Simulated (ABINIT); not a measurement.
Crystal: ZrB.

```
Zr B
1.0
     0.00000    2.32500    2.32500
     2.32500    0.00000    2.32500
     2.32500    2.32500    0.00000
Zr B
1 1
Direct
  0.00000 0.00000 0.00000
  0.50000 0.50000 0.50000
```

Base run:

```yaml
Program: ABINIT 10.8.3 (patched build)
Functional: PBE
Potentials_or_basis: JTH PAW PBE v2.0
Cutoff: 463 eV
k_mesh: 10 × 10 × 10
Occupations: fermi-dirac, width 0.05 eV
Spin: no spin polarisation
```

Its results: band gap on the k mesh none (metal or under the smearing width); pressure 34.5 GPa.

Question: The run is repeated on the same cell with these changes: functional from PBE to PBEsol; potentials or basis from JTH PAW PBE v2.0 to PseudoDojo NC SR PBEsol v0.4.1 standard; cutoff from 463 eV to 1034 eV. What comes out?

Answer: Band gap on the k mesh none (metal or under the smearing width); pressure 29.3 GPa.

Caveats: the pressure on the cell as given is tens of GPa.

Not every run made on this cell is shown here.

Wall time of the runs with 2 atoms in the input: PBE single point, 8.5 s on one thread of Arm Neoverse V2; PBEsol band structure, 79 s on one thread of Arm Neoverse V1. The times give a sense of scale, and aren't a controlled comparison. The hosts were shared, so the times are rough.
